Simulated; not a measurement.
# ClH3S3Si: a spread of methods and bases, part 2 of 2

Gaussian basis; the settings change from run to run. Earlier steps stand in the parts before.

### 6 B2GP-PLYP/aug-cc-pVDZ

Set apart from the defaults: a grid of angular degree 11.

in.yaml reads:

```yaml
crystal:
  periodic: [false, false, false]
  atoms:
    - {symbol: S, position_ang: [-1.083169, 1.401412, 1.176598]}
    - {symbol: Si, position_ang: [0.143098, 0.274608, -0.134231]}
    - {symbol: S, position_ang: [1.827759, -0.160269, 1.076012]}
    - {symbol: S, position_ang: [-0.802950, -1.436890, -0.957879]}
    - {symbol: Cl, position_ang: [0.651978, 1.333227, -1.816257]}
    - {symbol: H, position_ang: [-2.078378, 1.489764, 0.276963]}
    - {symbol: H, position_ang: [2.393194, -0.928375, 0.128456]}
    - {symbol: H, position_ang: [-1.051543, -1.973476, 0.250328]}
basis:
  gaussian: {orbitals: aug-cc-pVDZ, final_grid: {core_spheres: 5, valence_spheres: 4, degree: 11}}
hamiltonian: {xc: {name: B2GP-PLYP}}
```

Command:

```bash
dft run in.yaml --threads 4 --pin off --events-out ev --progress --plain --max-ram 10444MiB
```

Log:

```text
Functional definition: B2GP-PLYP
  name "B2GP-PLYP"
  cite "Karton, Tarnopolsky, Lamère, Schatz & Martin, J. Phys. Chem. A 112, 12868 (2008) doi:10.1021/jp801805p"
  cite "Becke, Phys. Rev. A 38, 3098 (1988) doi:10.1103/PhysRevA.38.3098"
  cite "Lee, Yang & Parr, Phys. Rev. B 37, 785 (1988) doi:10.1103/PhysRevB.37.785"
  parameter a = 0.65
  parameter c = 0.36
  exchange = (1 - a)*b88_x + a*exact_x
  correlation = (1 - c)*lyp_c + c*(mp2_os + mp2_ss)
1644 factors; integrals over basis functions are off by at most 8.5e-4 eV
mean field evaluation 1: about -52925.8452 eV, gradient 1.9e1 eV
mean field evaluation 2: about -52925.9777 eV, gradient 1.9e1 eV
mean field evaluation 4: about -52927.1902 eV, gradient 2.6e0 eV
mean field evaluation 8: about -52927.2159 eV, gradient 4.6e-2 eV
mean field evaluation 16: about -52927.2159 eV, gradient 1.8e-5 eV
mean field -52927.21592407 eV, -1945.0393098541 hartree, gradient 4.7e-6 eV, S^2 0.000000; 0 other end points of the search recorded, 0 dependent functions left out
25 core orbitals not correlated: weight in the atoms' cores, before any rotation towards them, 1.000 or more for the frozen orbitals, at most 0.000 for the correlated occupied ones
reference -52927.21607952 eV, -1945.0393155667 hartree; 16, 16 occupied and 121, 121 virtual orbitals, 1644 factors
second order -21.45535281 eV of doubles, -0.00000000 eV of singles
Total energy: -52934.94000653 eV, -1945.3231646489 hartree
```

Run time: 3.4 s. Hardware: 4 threads of Arm Neoverse V1, shared host; peak memory 0.51 GiB.

### 7 rPW86-PBE/ANO-RCC-VTZP

Options: finite nuclei, D3(BJ) dispersion.

in.yaml: that of step 6 with these lines changed.

```diff
@@ -12,3 +12,4 @@
 basis:
-  gaussian: {orbitals: aug-cc-pVDZ, final_grid: {core_spheres: 5, valence_spheres: 4, degree: 11}}
-hamiltonian: {xc: {name: B2GP-PLYP}}
+  gaussian: {orbitals: ANO-RCC-VTZP, nuclear_model: gaussian}
+hamiltonian: {xc: {name: rPW86-PBE}, dispersion: d3bj}
+output: {forces: true}
```

Same command.

Log:

```text
Functional definition: rPW86-PBE
  name "rPW86-PBE"
  cite "Murray, Lee & Langreth, J. Chem. Theory Comput. 5, 2754 (2009) doi:10.1021/ct900365q"
  cite "Perdew, Burke & Ernzerhof, Phys. Rev. Lett. 77, 3865 (1996) doi:10.1103/PhysRevLett.77.3865"
  parent pbe
  exchange = rpw86_x
  correlation = pbe_c
1847 factors; their error is unknown
mean field evaluation 1: about -53152.2554 eV, gradient 3.0e1 eV
mean field evaluation 2: about -53151.7419 eV, gradient 3.4e1 eV
mean field evaluation 4: about -53154.8252 eV, gradient 2.4e0 eV
mean field evaluation 8: about -53154.7377 eV, gradient 3.5e-2 eV
mean field -53154.73766330 eV, -1953.4005795511 hartree, gradient 4.9e-5 eV, S^2 0.000000; 0 other end points of the search recorded, 0 dependent functions left out
the calculation of the forces begins
reference -53154.73781410 eV, -1953.4005850928 hartree; 41, 41 occupied and 171, 171 virtual orbitals, 1847 factors
Total energy: -53155.09812272 eV, -1953.4138261905 hartree
Relativity: scalar
Atom 0 at    -1.083169     1.401412     1.176598 Å, force    -0.119307     0.264549     0.479647 eV/Å
Atom 1 at     0.143098     0.274608    -0.134231 Å, force    -0.043357    -0.085668     0.082863 eV/Å
Atom 2 at     1.827759    -0.160269     1.076012 Å, force     0.312755     0.035743     0.462412 eV/Å
Atom 3 at    -0.802950    -1.436890    -0.957879 Å, force    -0.182385    -0.315746    -0.407102 eV/Å
Atom 4 at     0.651978     1.333227    -1.816257 Å, force     0.155016     0.323484    -0.524610 eV/Å
Atom 5 at    -2.078378     1.489764     0.276963 Å, force    -0.176254     0.022010    -0.142957 eV/Å
Atom 6 at     2.393194    -0.928375     0.128456 Å, force     0.106318    -0.133472    -0.151071 eV/Å
Atom 7 at    -1.051543    -1.973476     0.250328 Å, force    -0.052785    -0.110900     0.200818 eV/Å
Dipole moment:    -0.102663    -0.194540     0.058603 e Å
```

It took 13 s on 4 threads of Arm Neoverse V1, shared host; peak memory 0.55 GiB.

Largest force 0.636 eV/Å, dipole 1.09 D.

### 8 wB97X/def2-TZVP

Options: relativity set to scalar, high accuracy.

in.yaml: that of step 7 with these lines changed.

```diff
@@ -12,4 +12,4 @@
 basis:
-  gaussian: {orbitals: ANO-RCC-VTZP, nuclear_model: gaussian}
-hamiltonian: {xc: {name: rPW86-PBE}, dispersion: d3bj}
-output: {forces: true}
+  gaussian: {orbitals: def2-TZVP}
+hamiltonian: {xc: {name: wB97X}, pseudopotentials: {relativity: scalar}}
+accuracy: high
```

The command is unchanged.

Log:

```text
Functional definition: wB97X
  name "wB97X"
  cite "Chai & Head-Gordon, J. Chem. Phys. 128, 084106 (2008) doi:10.1063/1.2834918"
  cite "Becke, J. Chem. Phys. 107, 8554 (1997) doi:10.1063/1.475007"
  parameter omega = 0.3/bohr
  parameter cx = 0.157706
  parameter cx1 = 0.726479
  parameter cx2 = 1.04760
  parameter cx3 = -5.70635
  parameter cx4 = 13.2794
  parameter css1 = -4.33879
  parameter css2 = 18.2308
  parameter css3 = -31.7430
  parameter css4 = 17.2901
  parameter cos1 = 2.37031
  parameter cos2 = -11.3995
  parameter cos3 = 6.58405
  parameter cos4 = -3.78132
  # The coefficients of nought are those of the uniform gas.
  exchange = spin_sum(e_x_unif_sr(omega)*poly(b97_u_x, 1 - cx, cx1, cx2, cx3, cx4)) + cx*exact_x_sr(omega)
      + exact_x_lr(omega)
  correlation = spin_sum(e_c_pw_same_spin*poly(b97_u_same, 1, css1, css2, css3, css4))
      + integral(e_c_pw_opposite_spin*poly(b97_u_opposite, 1, cos1, cos2, cos3, cos4))
3478 factors; integrals over basis functions are off by at most 2.8e-8 eV
544 factors; integrals over basis functions are off by at most 1.9e-9 eV
mean field evaluation 1: about -53086.9965 eV, gradient 2.2e1 eV
mean field evaluation 2: about -53087.8918 eV, gradient 1.7e1 eV
mean field evaluation 4: about -53088.4668 eV, gradient 1.1e0 eV
mean field evaluation 8: about -53088.6351 eV, gradient 7.7e-2 eV
mean field evaluation 16: about -53088.6352 eV, gradient 3.2e-5 eV
mean field -53088.63515779 eV, -1950.9713572796 hartree, gradient 4.2e-8 eV, S^2 0.000000; 0 other end points of the search recorded, 0 dependent functions left out
reference -53088.63515478 eV, -1950.9713571686 hartree; 41, 41 occupied and 162, 162 virtual orbitals, 3478 factors
Total energy: -53088.63515478 eV, -1950.9713571686 hartree
Relativity: scalar
```

It took 33 s on 4 threads of Arm Neoverse V1, shared host; peak memory 1.7 GiB.

### 9 wB97/cc-pVDZ

in.yaml: that of step 8 with these lines changed.

```diff
@@ -12,4 +12,4 @@
 basis:
-  gaussian: {orbitals: def2-TZVP}
-hamiltonian: {xc: {name: wB97X}, pseudopotentials: {relativity: scalar}}
-accuracy: high
+  gaussian: {orbitals: cc-pVDZ}
+hamiltonian: {xc: {name: wB97}}
+output: {forces: true}
```

Launched as before.

Log:

```text
Functional definition: wB97
  name "wB97"
  cite "Chai & Head-Gordon, J. Chem. Phys. 128, 084106 (2008) doi:10.1063/1.2834918"
  cite "Becke, J. Chem. Phys. 107, 8554 (1997) doi:10.1063/1.475007"
  parameter omega = 0.4/bohr
  parameter cx1 = 1.13116
  parameter cx2 = -2.74915
  parameter cx3 = 12.0900
  parameter cx4 = -5.71642
  parameter css1 = -2.55352
  parameter css2 = 11.8926
  parameter css3 = -26.9452
  parameter css4 = 17.0927
  parameter cos1 = 3.99051
  parameter cos2 = -17.0066
  parameter cos3 = 1.07292
  parameter cos4 = 8.88211
  # The coefficients of nought are those of the uniform gas.
  exchange = spin_sum(e_x_unif_sr(omega)*poly(b97_u_x, 1, cx1, cx2, cx3, cx4)) + exact_x_lr(omega)
  correlation = spin_sum(e_c_pw_same_spin*poly(b97_u_same, 1, css1, css2, css3, css4))
      + integral(e_c_pw_opposite_spin*poly(b97_u_opposite, 1, cos1, cos2, cos3, cos4))
1429 factors; their error is unknown
394 factors; integrals over basis functions are off by at most 2.2e-5 eV
mean field evaluation 1: about -52957.1793 eV, gradient 2.2e1 eV
mean field evaluation 2: about -52958.2378 eV, gradient 1.4e1 eV
mean field evaluation 4: about -52958.8202 eV, gradient 7.1e-1 eV
mean field evaluation 8: about -52958.7642 eV, gradient 4.5e-2 eV
mean field -52958.76416333 eV, -1946.1986862627 hartree, gradient 3.9e-5 eV, S^2 0.000000; 0 other end points of the search recorded, 0 dependent functions left out
the calculation of the forces begins
reference -52958.76415448 eV, -1946.1986859376 hartree; 41, 41 occupied and 64, 64 virtual orbitals, 1429 factors
Total energy: -52958.76415448 eV, -1946.1986859376 hartree
Atom 0 at    -1.083169     1.401412     1.176598 Å, force    -0.015619     0.051294     0.112175 eV/Å
Atom 1 at     0.143098     0.274608    -0.134231 Å, force    -0.032294    -0.075656     0.238530 eV/Å
Atom 2 at     1.827759    -0.160269     1.076012 Å, force     0.056864     0.012762     0.108023 eV/Å
Atom 3 at    -0.802950    -1.436890    -0.957879 Å, force    -0.044722    -0.077062    -0.125481 eV/Å
Atom 4 at     0.651978     1.333227    -1.816257 Å, force     0.115911     0.236407    -0.303346 eV/Å
Atom 5 at    -2.078378     1.489764     0.276963 Å, force    -0.146874     0.044122    -0.072582 eV/Å
Atom 6 at     2.393194    -0.928375     0.128456 Å, force     0.113258    -0.097602    -0.080511 eV/Å
Atom 7 at    -1.051543    -1.973476     0.250328 Å, force    -0.046526    -0.094265     0.123193 eV/Å
Dipole moment:    -0.138812    -0.260407     0.040728 e Å
```

It took 4.1 s on 4 threads of Arm Neoverse V1, shared host; peak memory 0.28 GiB.

Largest force 0.402 eV/Å, dipole 1.43 D.

### 10 BLYP/cc-pVTZ

This run has charge +1, multiplicity 2, D3(BJ) dispersion.

in.yaml: that of step 9 with these lines changed.

```diff
@@ -12,4 +12,5 @@
 basis:
-  gaussian: {orbitals: cc-pVDZ}
-hamiltonian: {xc: {name: wB97}}
-output: {forces: true}
+  gaussian: {orbitals: cc-pVTZ}
+total_charge: 1
+magnetization: {spin_polarized: true, initial_magnetization: 1}
+hamiltonian: {xc: {name: BLYP}, dispersion: d3bj}
```

The command is unchanged.

Log:

```text
Functional definition: BLYP
  name "BLYP"
  cite "Becke, Phys. Rev. A 38, 3098 (1988) doi:10.1103/PhysRevA.38.3098"
  cite "Lee, Yang & Parr, Phys. Rev. B 37, 785 (1988) doi:10.1103/PhysRevB.37.785"
  parameter beta = 0.0042
  parameter a = 0.04918
  parameter b = 0.132
  parameter c = 0.2533
  parameter d = 0.349
  exchange = b88_x(beta = beta)
  correlation = lyp_c(a = a, b = b, c = c, d = d)
1532 factors; their error is unknown
mean field evaluation 1: about -52948.5978 eV, gradient 2.6e1 eV
mean field evaluation 2: about -52945.6429 eV, gradient 3.4e1 eV
mean field evaluation 4: about -52952.2691 eV, gradient 3.1e0 eV
mean field evaluation 8: about -52952.3497 eV, gradient 6.7e-1 eV
mean field evaluation 16: about -52952.2825 eV, gradient 4.6e-4 eV
mean field evaluation 32: about -52951.6557 eV, gradient 2.9e-1 eV
mean field -52952.28252488 eV, -1945.9604904432 hartree, gradient 1.0e-5 eV, S^2 0.752534; 4 other end points of the search recorded, 0 dependent functions left out
reference -52952.28291395 eV, -1945.9605047413 hartree; 41, 40 occupied and 171, 172 virtual orbitals, 1532 factors
Total energy: -52953.08809509 eV, -1945.9900946023 hartree
```

Run time: 11 s. Hardware: 4 threads of Arm Neoverse V1, shared host; peak memory 0.5 GiB.

⟨S²⟩ 0.753.

### 11 All runs side by side

| level | charge | multiplicity | geometry | functions | energy (eV) | time |
| --- | --- | --- | --- | --- | --- | --- |
| wB97M-V/aug-cc-pVTZ | 0 | 1 | relaxed | 319 | -52959.157 | 30 s |
| revPBE0/def2-TZVPP | 1 | 2 | shaken | 252 | -52942.848 | 24 s |
| PBE/def2-TZVP | 0 | 1 | relaxed | 203 | -52938.407 | 12 s |
| BLYP/x2c-TZVPPall | -1 | 2 | relaxed, point charge | 252 | -53114.116 | 8.5 s |
| B2GP-PLYP/aug-cc-pVDZ | 0 | 1 | relaxed | 162 | -52934.940 | 3.4 s |
| rPW86-PBE/ANO-RCC-VTZP | 0 | 1 | relaxed | 212 | -53155.098 | 13 s |
| wB97X/def2-TZVP | 0 | 1 | relaxed | 203 | -53088.635 | 33 s |
| wB97/cc-pVDZ | 0 | 1 | relaxed | 105 | -52958.764 | 4.1 s |
| BLYP/cc-pVTZ | 1 | 2 | relaxed | 212 | -52953.088 | 11 s |

### 12 Results

The summary covers parts 1 to 2.

| quantity | value |
| --- | --- |
| runs | 9 |
| quickest | B2GP-PLYP/aug-cc-pVDZ, 3.4 s |
| slowest | wB97X/def2-TZVP, 33 s |
| spread of total energies, same state and geometry | 220.2 eV |
| dipole, same state and geometry | 1.09 to 1.43 D |

In words: Run time spans a factor of 10, from B2GP-PLYP/aug-cc-pVDZ to wB97X/def2-TZVP. The jobs differ in tasks and options as well as level. Total energies at one charge and spin differ by 220 eV between levels, so only differences within one level mean anything. Some of these runs are scalar-relativistic and others not, which shifts the totals of all-electron atoms past neon by several eV an atom and more; core potentials, where a basis has them, take the core out of the total altogether. At the PBE0-D4/def2-TZVP geometry and in the same state, the sound runs without point charges leave forces up to 0.64 eV/Å (rPW86-PBE/ANO-RCC-VTZP). At that geometry and state the dipole changes by 31 % between the lowest and highest value.
